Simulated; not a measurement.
# Sb⁺ in [Kr] 4d10 5s2 5p2: an all-electron calculation

Aim: the levels, the sizes of the orbitals and the parts of the energy of the antimony ion Sb+.

Method: Dirac Kohn-Sham, AM05, spin-unpolarised, spherical densities, finite nucleus; open shells fill j = l - 1/2 first. Code: a radial shooting solver on a logarithmic mesh, Libxc functionals.

### 1 Starting point

* element: antimony (Z = 51)
* charge: +1
* electrons: 50
* configuration: [Kr] 4d10 5s2 5p2
* nuclear rms radius: 4.6802 fm

### 2 Self-consistent calculation

Settings of this run:

```text
Z 51
configuration [Kr] 4d10 5s2 5p2 6s0 4f0 5d0 6p0
relativity Dirac
functional am05,am05
spin unpolarised
j_filling energy
nucleus finite rms 4.6802 fm
c 137.035999084
```

**Question.** What will this run give?

As calculated:

```
                        quantity                   value
                    total energy     -6477.79219 hartree
exchange-correlation share of it                  2.55 %
                            −T/E                  1.0550
          highest occupied level       5p1/2, -12.308 eV
    most extended occupied level  5p1/2, <r> = 2.60 bohr
 radius at density 0.001 e/bohr³               4.23 bohr
    maxima of the radial density                       4
         ionisation energy, NIST         16.63 (exp.) eV
```

What this shows: The radial density shows 4 maxima for 5 occupied principal shells; where shells overlap, one shows as a shoulder or not at all. Relativity lifts −T/E to 1.055. Minus the highest eigenvalue, 12.308 eV, is 74 % of the tabulated ionisation energy (16.63 eV); the potential of a semilocal functional falls off too fast, so its top eigenvalue is too shallow. Spin polarisation and multiplet splitting are left out.

**Sources of the measured values.**

NIST reports: ionisation energy of Sb⁺ 16.626 ± 0.025 eV.

Time and hardware: the run behind this took 0.14 s (wall time) on one thread (processor not recorded).
